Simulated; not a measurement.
**ThTe (Pm-3m): comparison of functionals at one structure, by script**

Aim: a comparison of functionals at one structure, for ThTe (Pm-3m), run from a script.

Program: the Python package of the program. The levels of theory stand in the script. These are calculated values, not measurements.

## Step 1: Starting point

It takes space group Pm-3m (No. 221, cubic). Conventional cell: a = 3.838 Å, b = 3.838 Å, c = 3.838 Å, α = 90.00°, β = 90.00°, γ = 90.00°. Around Th (site symmetry m-3m) lie 8 Te at 3.32 Å. Te (site symmetry m-3m) is surrounded by 8 Th at 3.32 Å.

No structure file is read: the coordinates are typed or built in the script.

## Step 2: The script

Contents of xc_thte.py:

```python
"""Functional comparison for ThTe (totals differ with the potentials too)."""

import csv
import logging
import sys
import warnings

import dft as az
from pymatgen.core import Lattice, Structure
from pymatgen.io.ase import AseAtomsAdaptor

logging.basicConfig(stream=sys.stdout, format="%(levelname)s:%(name)s:%(message)s")
log = logging.getLogger("run")
log.setLevel(logging.INFO)

params = {
    "kgrid": (7, 7, 7),
    "smearing": "fermi_dirac",
    "scf_tol": 1e-07,
}

warnings.simplefilter("ignore", az.DeckWarning)

pmg_structure = Structure(
    Lattice([(3.838, 0.0, 0.0), (0.0, 3.838, 0.0), (0.0, 0.0, 3.838)]),
    ["Th", "Te"],
    [
        (0.5, 0.5, 0.5),
        (0.0, 0.0, 0.0),
    ],
)
crystal = az.Crystal.from_ase(AseAtomsAdaptor.get_atoms(pmg_structure))

calc = (
    crystal.calculation()
    .pseudopotentials("paw")
    .basis(19 * az.Ha)
    .kpoints(*params["kgrid"], center="gamma")
    .occupations(params["smearing"])
    .scf(tolerance=params["scf_tol"])
    .stress()
)

rows = []
for value in ["pbesol", "blyp", "lda"]:
    r = calc.functional(value).run().report
    rows.append((value, r["free_energy_ev"] / len(r["lattice"]["sites"]), r["n_iterations"], sum(r["stress_gpa"][i][i] for i in range(3)) / 3, r["n_kpoints"]))

with open("xc.csv", "w", newline="") as handle:
    writer = csv.writer(handle)
    writer.writerow(["functional", "F/atom (eV)", "iterations", "P (GPa)", "k-points"])
    writer.writerows([round(v, 5) if isinstance(v, float) else v for v in row] for row in rows)
print(open("xc.csv").read())
```

## Step 3: The input behind the calls

The engine receives this input (first run):

```yaml
crystal:
  lattice:
    - [3.838, 0.0, 0.0]
    - [0.0, 3.838, 0.0]
    - [0.0, 0.0, 3.838]
  atoms:
    - { symbol: Th, position: [0.5, 0.5, 0.5] }
    - { symbol: Te, position: [0.0, 0.0, 0.0] }
basis:
  ecutwfc: 517.016338673772
kpoints:
  mp_grid:
    grid: [7, 7, 7]
    shift: [0.0, 0.0, 0.0]
hamiltonian:
  xc: pbesol
  pseudopotentials:
    kind: paw
scf:
  convergence:
    dr2_threshold: 1.0e-07
  occupations:
    method: fermi_dirac
output:
  stress: true
```

## Step 4: Running it

Run with:

```sh
$ python xc_thte.py
```

Log:

```text
functional,F/atom (eV),iterations,P (GPa),k-points
pbesol,-9979.97237,6,-2.53295,20
blyp,-10132.21701,7,7.11025,20
lda,-9850.94083,6,-4.02604,20
```

Run time: 6.8 s. Hardware: 1 thread of Arm Neoverse V1, shared host; peak memory 0.48 GiB.

## Step 5: What changed from run to run

The engine's inputs for the other runs:

Run 2, against run 1:

```diff
@@ -16 +16 @@
-  xc: pbesol
+  xc: blyp
```

Run 3, against run 1:

```diff
@@ -16 +16 @@
-  xc: pbesol
+  xc: lda
```

Lines on the test bed's own set-up are left out of the output.

## Step 6: Run by run

One row for each of the 3 runs:

| run | functional | energy (eV/atom) | pressure (GPa) | SCF cycles | CPU time (s) |
| --- | --- | --- | --- | --- | --- |
| 1 | pbesol | -9979.9724 | -2.53 | 6 | 1.8 |
| 2 | blyp | -10132.2170 | 7.11 | 7 | 1.8 |
| 3 | lda | -9850.9408 | -4.03 | 6 | 1.6 |

Energies are free energies F = E - TS of the smeared occupations. Totals under unlike functionals or potentials can't be compared directly.

## Step 7: Summary of results

| quantity | value |
| --- | --- |
| runs compared | 3 |
| pressure at this cell | -4.0 (lda) to 7.1 GPa (blyp) |

What this shows: From lowest to highest: LDA (-4.0 GPa), PBEsol (-2.5 GPa) and BLYP (7.1 GPa). At a fixed cell a lower pressure usually means a smaller equilibrium volume, so LDA prefers the smallest cell and BLYP the largest. What to keep in mind:
- For a metal this k-point mesh is coarse: on a finer one energies can move by several to tens of meV an atom and pressures by half a GPa or more, differences at one mesh by less.
- The program warned that this SCF threshold is loose for forces or stresses.
- Pressure is positive in compression.
- Spin-orbit coupling, which matters for elements this heavy, is left out.
- Total energies of different functionals can't be compared; pressures, moments and gaps at this one structure can.
